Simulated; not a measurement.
# Li2S: single points about a listed cell

How do energy, forces, pressure and gap of Li2S change under random distortions, further strains and shifts, distortions that keep the symmetry, other functionals? Each case is one self-consistent run.

Program: an electronic-structure code. Level of theory: DFT PBE, scalar-relativistic, plane waves, PAW. These are calculated values, not measurements.

1 further run of the same task is left out (set aside as unsound or not needed).

**1. The structure to begin with**

It takes space group Fm-3m (No. 225, cubic). Conventional cell: a = 5.708 Å, b = 5.708 Å, c = 5.708 Å, α = 90.00°, β = 90.00°, γ = 90.00°. Li (site symmetry -43m) has 4 S at 2.47 Å as nearest neighbours. Around S (site symmetry m-3m) lie 8 Li at 2.47 Å.

As a file:

```
CELL_PARAMETERS angstrom
0.00000 2.85400 2.85400
2.85400 0.00000 2.85400
2.85400 2.85400 0.00000
ATOMIC_POSITIONS crystal
Li 0.25000 0.25000 0.25000
Li 0.75000 0.75000 0.75000
S 0.00000 0.00000 0.00000
```

The structure comes from the Crystallography Open Database.

**2. A distortion that keeps the symmetry**

The change: strain xx, yy, zz, yz, xz, xy = +3.7, +3.7, +3.7, +0.0, +0.0, +0.0 %.

input.yaml reads:

```yaml
crystal:
  lattice:
    - [0.0, 2.95857056, 2.95857056]
    - [2.95857056, 0.0, 2.95857056]
    - [2.95857056, 2.95857056, 0.0]
  atoms:
    - { symbol: Li, position: [0.25, 0.25, 0.25] }
    - { symbol: Li, position: [0.75, 0.75, 0.75] }
    - { symbol: S, position: [0.0, 0.0, 0.0] }
basis:
  ecutwfc: 420
kpoints:
  mp_grid: { grid: [8, 8, 8] }
hamiltonian:
  xc: pbe
scf:
  occupations: { method: gaussian, width: 0.02 }
output:
  forces: true
  stress: true
  eigenvalues: true
```

Run with:

```bash
> dft run input.yaml --threads 1 --pin off --max-ram 1331MiB --backend cpu --events-out ev --progress --plain --runs-dir out
```

The program printed (excerpt; [...] marks lines left out):

```text
Warning: RAYON_NUM_THREADS=1 ignored (pool sized by the plan → 1); use --threads N
[...]
Pseudopotentials: kind: paw
Pseudopotential: Li, paw, valence charge 3, recommended cutoff 420 eV (normal), Li.paw
Pseudopotential: S, paw, valence charge 6, recommended cutoff 420 eV (normal), S.paw
Functional definition: PBE
[...]
Crystal: 3 atoms, lattice volume = 51.794 Å³
Basis set: ecut = 420 eV, 965 PW (Γ), exchange–correlation on 60×60×60 points (8 copies of the dense FFT grid, shifted against one another)
Bands: 10, of which v1, the nominal top of the filled ones, is band 6 counted from 1 (5 counted from 0)
Symmetry: 48 space group operations
Space group: Fm-3m (ITA 225), of the structure as read, at distance tolerance 3.7e-5 Å
k-points: 29 of 512
[...]
SCF iter   1: F=—  HF=-1315.440562 eV  |F-HF|=—  |Δ(HF+E_count)|=         —  Δρ=3.24e-4  dr2=6.16e-5  ethr=1.77e-3  ⟨swp⟩=5.2  Hψ=1786  notcnv=0
[...]
SCF iter   6: F=-1315.440626 eV  HF=-1315.440626 eV  |F-HF|=5.75e-8  |Δ(HF+E_count)|=   2.32e-7  Δρ=9.32e-6  dr2=7.54e-8  ethr=8.33e-10  ⟨swp⟩=2.3  Hψ=999  notcnv=0
[...]
SCF converged after 6 iterations
Free energy (F): -1315.440626 eV
[...]
E sigma→0 (E₀):  -1315.440626 eV
Fermi energy:    3.321082 eV
[...]
--- Forces (eV/Å), atoms counted from 1 ---
  atom   1  Li    -0.00000000    -0.00000000     0.00000000
  atom   2  Li    -0.00000000     0.00000000     0.00000000
  atom   3  S     -0.00000000     0.00000000    -0.00000000
[...]
--- Stress (GPa, compression-positive) ---
       -3.595796       0.000000      -0.000000
       -0.000000      -3.595796      -0.000000
        0.000000      -0.000000      -3.595796
  P = ⅓ Tr σ = -3.5958 GPa (-35.958 kbar)
--- Band table (eV; the first three rows and the last of 29) ---
  k-point 0: bands = ["-42.8017", "-42.7746", "-9.1464", "1.5999", "1.5999", "1.5999", "5.3189", "7.7473", "7.7473", "7.7473"]
[...]
```

Run time: 2.4 s. Hardware: 1 thread of an x86-64 CPU, shared host; peak memory 0.32 GiB.

**3. Random moves and strain, cell strained**

The change: strain xx, yy, zz, yz, xz, xy = +3.4, -1.3, -1.0, +0.4, +1.8, +1.5 %; atoms moved by 0.03 Å root mean square, at most 0.04 Å.

input.yaml reads:

```yaml
crystal:
  lattice:
    - [0.09284062, 2.82928436, 2.83718994]
    - [3.00092392, 0.05356958, 2.87646098]
    - [2.99164842, 2.8592799, 0.06284508]
  atoms:
    - { symbol: Li, position: [0.2535108619, 0.253244569, 0.2551822004] }
    - { symbol: Li, position: [0.7478696566, 0.7481569727, 0.7509670638] }
    - { symbol: S, position: [-0.0013822705, -0.0013997898, -0.0061475123] }
basis:
  ecutwfc: 420
kpoints:
  mp_grid: { grid: [8, 8, 8] }
hamiltonian:
  xc: pbe
scf:
  occupations: { method: gaussian, width: 0.02 }
output:
  forces: true
  stress: true
  eigenvalues: true
```

Run with:

```bash
> dft run input.yaml --threads 1 --pin off --max-ram 1331MiB --backend cpu --events-out ev --progress --plain --runs-dir out
```

The program printed (excerpt; [...] marks lines left out):

```text
Warning: RAYON_NUM_THREADS=1 ignored (pool sized by the plan → 1); use --threads N
[...]
[... 4 set-up lines as earlier in the session ...]
[...]
Crystal: 3 atoms, lattice volume = 46.940 Å³
Basis set: ecut = 420 eV, 917 PW (Γ), exchange–correlation on 54×60×60 points (8 copies of the dense FFT grid, shifted against one another)
Bands: 10, of which v1, the nominal top of the filled ones, is band 6 counted from 1 (5 counted from 0)
Symmetry: 1 space group operations
Space group: P1 (ITA 1), of the structure as read, at distance tolerance 3.6e-5 Å
k-points: 260 of 512 (time reversal used)
[...]
SCF iter   1: F=—  HF=-1315.476107 eV  |F-HF|=—  |Δ(HF+E_count)|=         —  Δρ=3.88e-4  dr2=7.10e-5  ethr=1.77e-3  ⟨swp⟩=5.1  Hψ=16260  notcnv=0
[...]
SCF iter   7: F=-1315.475878 eV  HF=-1315.475878 eV  |F-HF|=9.66e-9  |Δ(HF+E_count)|=   2.91e-8  Δρ=4.23e-6  dr2=1.31e-8  ethr=8.33e-10  ⟨swp⟩=4.0  Hψ=7092  notcnv=0
[...]
SCF converged after 7 iterations
Free energy (F): -1315.475878 eV
[...]
E sigma→0 (E₀):  -1315.475878 eV
Fermi energy:    3.931447 eV
[...]
--- Forces (eV/Å), atoms counted from 1 ---
  atom   1  Li    -0.07530708    -0.12146600    -0.07616813
  atom   2  Li    -0.01676399     0.03249693     0.06414546
  atom   3  S      0.09207346     0.08897064     0.01202333
[...]
--- Stress (GPa, compression-positive) ---
       -2.184190      -0.961920      -1.212214
       -0.961920       0.811470      -0.230798
       -1.212214      -0.230798       0.659454
  P = ⅓ Tr σ = -0.2378 GPa (-2.378 kbar)
--- Band table (eV; the first three rows and the last of 260) ---
  k-point 0: bands = ["-41.9565", "-41.9133", "-8.7480", "2.1339", "2.2824", "2.2916", "6.3735", "8.2906", "8.4472", "8.7257"]
[...]
```

Wall time 21 s (1 thread of an x86-64 CPU, shared host); peak memory 0.47 GiB.

Sizes of the forces (eV/Å): Li1 0.16, Li2 0.07, S3 0.13.

**4. A change within the space group**

Against the listed cell: strain xx, yy, zz, yz, xz, xy = -0.9, -0.9, -0.9, +0.0, +0.0, +0.0 %.

input.yaml reads:

```yaml
crystal:
  lattice:
    - [0.0, 2.82865648, 2.82865648]
    - [2.82865648, 0.0, 2.82865648]
    - [2.82865648, 2.82865648, 0.0]
  atoms:
    - { symbol: Li, position: [0.25, 0.25, 0.25] }
    - { symbol: Li, position: [0.75, 0.75, 0.75] }
    - { symbol: S, position: [0.0, 0.0, 0.0] }
basis:
  ecutwfc: 420
kpoints:
  mp_grid: { grid: [8, 8, 8] }
hamiltonian:
  xc: pbe
scf:
  occupations: { method: gaussian, width: 0.02 }
output:
  forces: true
  stress: true
  eigenvalues: true
  populations: true
```

Run with:

```bash
> dft run input.yaml --threads 1 --pin off --max-ram 1331MiB --backend cpu --events-out ev --progress --plain --runs-dir out
```

The program printed (excerpt; [...] marks lines left out):

```text
Warning: RAYON_NUM_THREADS=1 ignored (pool sized by the plan → 1); use --threads N
[...]
[... 4 set-up lines as earlier in the session ...]
[...]
Crystal: 3 atoms, lattice volume = 45.266 Å³
Basis set: ecut = 420 eV, 893 PW (Γ), exchange–correlation on 54×54×54 points (8 copies of the dense FFT grid, shifted against one another)
Bands: 10, of which v1, the nominal top of the filled ones, is band 6 counted from 1 (5 counted from 0)
[... 1 set-up line as earlier in the session ...]
Space group: Fm-3m (ITA 225), of the structure as read, at distance tolerance 3.6e-5 Å
k-points: 29 of 512
[...]
SCF iter   1: F=—  HF=-1315.502777 eV  |F-HF|=—  |Δ(HF+E_count)|=         —  Δρ=3.39e-4  dr2=5.44e-5  ethr=1.77e-3  ⟨swp⟩=5.1  Hψ=1824  notcnv=0
[...]
SCF iter   6: F=-1315.502368 eV  HF=-1315.502368 eV  |F-HF|=6.33e-8  |Δ(HF+E_count)|=   1.87e-7  Δρ=1.07e-5  dr2=8.43e-8  ethr=8.33e-10  ⟨swp⟩=2.3  Hψ=1000  notcnv=0
[...]
SCF converged after 6 iterations
Free energy (F): -1315.502368 eV
[...]
E sigma→0 (E₀):  -1315.502368 eV
Fermi energy:    4.180061 eV
[...]
--- Forces (eV/Å), atoms counted from 1 ---
  atom   1  Li     0.00000000     0.00000000    -0.00000000
  atom   2  Li    -0.00000000    -0.00000000     0.00000000
  atom   3  S     -0.00000000    -0.00000000    -0.00000000
[...]
--- Stress (GPa, compression-positive) ---
        1.091966      -0.000000      -0.000000
       -0.000000       1.091966       0.000000
        0.000000      -0.000000       1.091966
  P = ⅓ Tr σ = 1.0920 GPa (10.920 kbar)
--- Band table (eV; the first three rows and the last of 29) ---
  k-point 0: bands = ["-41.6263", "-41.5799", "-8.5901", "2.4917", "2.4917", "2.4917", "6.8685", "8.7199", "8.7199", "8.7199"]
[...]
--- Löwdin populations: 3 sites ---
  site symbol       q [e]
     0     Li      2.3541
     1     Li      2.3541
     2      S      7.1477
  spilling = 0.012011 (of n_electrons = 12.000000)
```

It took 2.7 s on 1 thread of an x86-64 CPU, shared host; peak memory 0.31 GiB.

By site:

```tsv
atom	Löwdin electrons
Li1	2.35
Li2	2.35
S3	7.15
```

**5. Another functional, on a distorted cell: r2SCAN**

The change: strain xx, yy, zz, yz, xz, xy = +2.4, +2.4, +2.4, +0.0, +0.0, +0.0 %.

Edit input.yaml of step 4 so:

```diff
@@ -2,5 +2,5 @@
   lattice:
-    - [0.0, 2.82865648, 2.82865648]
-    - [2.82865648, 0.0, 2.82865648]
-    - [2.82865648, 2.82865648, 0.0]
+    - [0.0, 2.92295264, 2.92295264]
+    - [2.92295264, 0.0, 2.92295264]
+    - [2.92295264, 2.92295264, 0.0]
   atoms:
@@ -10,3 +10,3 @@
 basis:
-  ecutwfc: 420
+  ecutwfc: 500
 kpoints:
@@ -14,3 +14,3 @@
 hamiltonian:
-  xc: pbe
+  xc: r2scan
 scf:
```

Run with:

```bash
> dft run input.yaml --threads 1 --pin off --max-ram 1331MiB --backend cpu --events-out ev --progress --plain --runs-dir out
```

The program printed (excerpt; [...] marks lines left out):

```text
Warning: RAYON_NUM_THREADS=1 ignored (pool sized by the plan → 1); use --threads N
[...]
[... 1 set-up line as earlier in the session ...]
Pseudopotential: Li, paw, valence charge 3, recommended cutoff 500 eV (meta_gga), Li.paw
Pseudopotential: S, paw, valence charge 6, recommended cutoff 500 eV (meta_gga), S.paw
Functional definition: r2SCAN
[...]
Crystal: 3 atoms, lattice volume = 49.945 Å³
Basis set: ecut = 500 eV, 1243 PW (Γ), exchange–correlation on 128×128×128 points (64 copies of the dense FFT grid, shifted against one another)
Bands: 10, of which v1, the nominal top of the filled ones, is band 6 counted from 1 (5 counted from 0)
[... 2 set-up lines as earlier in the session ...]
k-points: 29 of 512
[...]
SCF converged after 6 iterations
Free energy (F): -1320.578401 eV
[...]
E sigma→0 (E₀):  -1320.578401 eV
Fermi energy:    3.513206 eV
[...]
--- Forces (eV/Å), atoms counted from 1 ---
  atom   1  Li    -0.00000000    -0.00000000     0.00000000
  atom   2  Li     0.00000000    -0.00000000    -0.00000000
  atom   3  S     -0.00000000     0.00000000     0.00000000
[...]
--- Stress (GPa, compression-positive) ---
       -2.922610       0.000000       0.000000
        0.000000      -2.922610      -0.000000
        0.000000       0.000000      -2.922610
  P = ⅓ Tr σ = -2.9226 GPa (-29.226 kbar)
--- Band table (eV; the first three rows and the last of 29) ---
  k-point 0: bands = ["-44.0870", "-44.0568", "-9.7449", "1.5573", "1.5573", "1.5573", "6.0895", "8.4292", "8.4292", "8.4292"]
[...]
--- Löwdin populations: 3 sites ---
  site symbol       q [e]
     0     Li      2.3500
     1     Li      2.3500
     2      S      7.1672
  spilling = 0.011061 (of n_electrons = 12.000000)
```

It took 7 s on 1 thread of an x86-64 CPU, shared host; peak memory 0.45 GiB.

Per atom:

```tsv
atom	Löwdin electrons
Li1	2.35
Li2	2.35
S3	7.17
```

**6. A change within a subgroup**

Against the listed cell: strain xx, yy, zz, yz, xz, xy = -1.9, -1.9, -1.9, +6.0, -6.0, -6.0 %; atoms moved by 0.25 Å root mean square, at most 0.31 Å.

input.yaml reads:

```yaml
crystal:
  lattice:
    - [-0.34248, 2.97118524, 2.97118524]
    - [2.62870524, 0.0, 2.62870524]
    - [2.62870524, 2.62870524, 0.0]
  atoms:
    - { symbol: Li, position: [0.157090034, 0.2809699887, 0.2809699887] }
    - { symbol: Li, position: [0.842909966, 0.7190300113, 0.7190300113] }
    - { symbol: S, position: [0.0, 0.0, 0.0] }
basis:
  ecutwfc: 420
kpoints:
  mp_grid: { grid: [8, 8, 8] }
hamiltonian:
  xc: pbe
scf:
  occupations: { method: gaussian, width: 0.02 }
output:
  forces: true
  stress: true
  eigenvalues: true
```

Run with:

```bash
> dft run input.yaml --threads 1 --pin off --max-ram 1331MiB --backend cpu --events-out ev --progress --plain --runs-dir out
```

The program printed (excerpt; [...] marks lines left out):

```text
Warning: RAYON_NUM_THREADS=1 ignored (pool sized by the plan → 1); use --threads N
[...]
[... 4 set-up lines as earlier in the session ...]
[...]
Crystal: 3 atoms, lattice volume = 43.429 Å³
Basis set: ecut = 420 eV, 847 PW (Γ), exchange–correlation on 60×50×50 points (8 copies of the dense FFT grid, shifted against one another)
Bands: 10, of which v1, the nominal top of the filled ones, is band 6 counted from 1 (5 counted from 0)
Symmetry: 12 space group operations
Space group: R-3m (ITA 166), of the structure as read, at distance tolerance 3.5e-5 Å
k-points: 65 of 512
[...]
SCF iter   1: F=—  HF=-1314.841702 eV  |F-HF|=—  |Δ(HF+E_count)|=         —  Δρ=1.04e-3  dr2=3.30e-4  ethr=1.77e-3  ⟨swp⟩=5.6  Hψ=4281  notcnv=0
[...]
SCF iter   6: F=-1314.841237 eV  HF=-1314.841237 eV  |F-HF|=6.80e-10  |Δ(HF+E_count)|=   3.27e-9  Δρ=1.46e-6  dr2=1.33e-9  ethr=6.07e-10  ⟨swp⟩=2.2  Hψ=2219  notcnv=0
[...]
SCF converged after 6 iterations
Free energy (F): -1314.841237 eV
[...]
E sigma→0 (E₀):  -1314.841237 eV
Fermi energy:    4.362917 eV
[...]
--- Forces (eV/Å), atoms counted from 1 ---
  atom   1  Li    -0.59526959     0.59526959     0.59526959
  atom   2  Li     0.59526959    -0.59526959    -0.59526959
  atom   3  S      0.00000000     0.00000000     0.00000000
[...]
--- Stress (GPa, compression-positive) ---
       10.924548       5.082485       5.082485
        5.082485      10.924548      -5.082485
        5.082485      -5.082485      10.924548
  P = ⅓ Tr σ = 10.9245 GPa (109.245 kbar)
--- Band table (eV; the first three rows and the last of 65) ---
  k-point 0: bands = ["-41.2595", "-41.1467", "-8.5409", "2.4956", "2.5075", "2.5075", "6.5151", "9.1439", "9.1439", "9.9608"]
[...]
```

Wall time 3.6 s (1 thread of an x86-64 CPU, shared host); peak memory 0.33 GiB.

**7. A distortion of lower symmetry**

Against the listed cell: strain xx, yy, zz, yz, xz, xy = -0.8, -0.8, -9.8, +0.0, +0.0, +0.0 %.

input.yaml reads:

```yaml
crystal:
  lattice:
    - [0.0, 2.83022618, 2.57336618]
    - [2.83022618, 0.0, 2.57336618]
    - [2.83022618, 2.83022618, 0.0]
  atoms:
    - { symbol: Li, position: [0.25, 0.25, 0.25] }
    - { symbol: Li, position: [0.75, 0.75, 0.75] }
    - { symbol: S, position: [0.0, 0.0, 0.0] }
basis:
  ecutwfc: 420
kpoints:
  mp_grid: { grid: [8, 8, 8] }
hamiltonian:
  xc: pbe
scf:
  occupations: { method: gaussian, width: 0.02 }
output:
  forces: true
  stress: true
  eigenvalues: true
  populations: true
```

Run with:

```bash
> dft run input.yaml --threads 1 --pin off --max-ram 1331MiB --backend cpu --events-out ev --progress --plain --runs-dir out
```

The program printed (excerpt; [...] marks lines left out):

```text
Warning: RAYON_NUM_THREADS=1 ignored (pool sized by the plan → 1); use --threads N
[...]
[... 4 set-up lines as earlier in the session ...]
[...]
Crystal: 3 atoms, lattice volume = 41.226 Å³
Basis set: ecut = 420 eV, 821 PW (Γ), exchange–correlation on 54×54×54 points (8 copies of the dense FFT grid, shifted against one another)
Bands: 10, of which v1, the nominal top of the filled ones, is band 6 counted from 1 (5 counted from 0)
Symmetry: 16 space group operations
Space group: I4/mmm (ITA 139), of the structure as read, at distance tolerance 3.5e-5 Å
k-points: 59 of 512
[...]
SCF iter   1: F=—  HF=-1315.364316 eV  |F-HF|=—  |Δ(HF+E_count)|=         —  Δρ=3.65e-4  dr2=4.31e-5  ethr=1.77e-3  ⟨swp⟩=5.1  Hψ=3765  notcnv=0
[...]
SCF iter   6: F=-1315.363864 eV  HF=-1315.363864 eV  |F-HF|=6.73e-8  |Δ(HF+E_count)|=   2.02e-7  Δρ=1.20e-5  dr2=9.09e-8  ethr=8.33e-10  ⟨swp⟩=2.3  Hψ=2029  notcnv=0
[...]
SCF converged after 6 iterations
Free energy (F): -1315.363864 eV
[...]
E sigma→0 (E₀):  -1315.363864 eV
Fermi energy:    4.820985 eV
[...]
--- Forces (eV/Å), atoms counted from 1 ---
  atom   1  Li    -0.00000000     0.00000000     0.00000000
  atom   2  Li    -0.00000000     0.00000000     0.00000000
  atom   3  S     -0.00000000    -0.00000000     0.00000000
[...]
--- Stress (GPa, compression-positive) ---
        3.879194       0.000000       0.000000
        0.000000       3.879194       0.000000
        0.000000       0.000000      10.208031
  P = ⅓ Tr σ = 5.9888 GPa (59.888 kbar)
--- Band table (eV; the first three rows and the last of 59) ---
  k-point 0: bands = ["-40.8103", "-40.7377", "-8.1366", "3.1221", "3.1221", "3.4043", "8.0908", "9.2812", "9.6087", "9.6087"]
[...]
--- Löwdin populations: 3 sites ---
  site symbol       q [e]
     0     Li      2.3487
     1     Li      2.3487
     2      S      7.1549
  spilling = 0.012311 (of n_electrons = 12.000000)
```

Run time: 4.1 s. Hardware: 1 thread of an x86-64 CPU, shared host; peak memory 0.34 GiB.

Per atom:

```tsv
atom	Löwdin electrons
Li1	2.35
Li2	2.35
S3	7.16
```

**8. A distortion that keeps the symmetry**

The change: strain xx, yy, zz, yz, xz, xy = +2.8, +2.8, +2.8, +0.0, +0.0, +0.0 %.

Edit input.yaml of step 7 so:

```diff
@@ -2,5 +2,5 @@
   lattice:
-    - [0.0, 2.83022618, 2.57336618]
-    - [2.83022618, 0.0, 2.57336618]
-    - [2.83022618, 2.83022618, 0.0]
+    - [0.0, 2.9346255, 2.9346255]
+    - [2.9346255, 0.0, 2.9346255]
+    - [2.9346255, 2.9346255, 0.0]
   atoms:
@@ -21,2 +21 @@
   eigenvalues: true
-  populations: true
```

Run with:

```bash
> dft run input.yaml --threads 1 --pin off --max-ram 1331MiB --backend cpu --events-out ev --progress --plain --runs-dir out
```

The program printed (excerpt; [...] marks lines left out):

```text
Warning: RAYON_NUM_THREADS=1 ignored (pool sized by the plan → 1); use --threads N
[...]
[... 4 set-up lines as earlier in the session ...]
[...]
Crystal: 3 atoms, lattice volume = 50.546 Å³
Basis set: ecut = 420 eV, 965 PW (Γ), exchange–correlation on 60×60×60 points (8 copies of the dense FFT grid, shifted against one another)
Bands: 10, of which v1, the nominal top of the filled ones, is band 6 counted from 1 (5 counted from 0)
[... 2 set-up lines as earlier in the session ...]
k-points: 29 of 512
[...]
SCF iter   1: F=—  HF=-1315.466006 eV  |F-HF|=—  |Δ(HF+E_count)|=         —  Δρ=3.32e-4  dr2=6.23e-5  ethr=1.77e-3  ⟨swp⟩=5.3  Hψ=1804  notcnv=0
[...]
SCF iter   6: F=-1315.466077 eV  HF=-1315.466077 eV  |F-HF|=6.48e-8  |Δ(HF+E_count)|=   2.56e-7  Δρ=1.02e-5  dr2=8.53e-8  ethr=8.33e-10  ⟨swp⟩=2.4  Hψ=1002  notcnv=0
[...]
SCF converged after 6 iterations
Free energy (F): -1315.466077 eV
[...]
E sigma→0 (E₀):  -1315.466077 eV
Fermi energy:    3.467898 eV
[...]
--- Forces (eV/Å), atoms counted from 1 ---
  atom   1  Li    -0.00000000    -0.00000000     0.00000000
  atom   2  Li    -0.00000000    -0.00000000     0.00000000
  atom   3  S     -0.00000000     0.00000000    -0.00000000
[...]
--- Stress (GPa, compression-positive) ---
       -2.927551       0.000000      -0.000000
       -0.000000      -2.927551       0.000000
        0.000000      -0.000000      -2.927551
  P = ⅓ Tr σ = -2.9276 GPa (-29.276 kbar)
--- Band table (eV; the first three rows and the last of 29) ---
  k-point 0: bands = ["-42.5947", "-42.5647", "-9.0521", "1.7505", "1.7505", "1.7505", "5.5822", "7.9167", "7.9167", "7.9167"]
[...]
```

It took 2.2 s on 1 thread of an x86-64 CPU, shared host; peak memory 0.32 GiB.

[end of part 1 of 2]
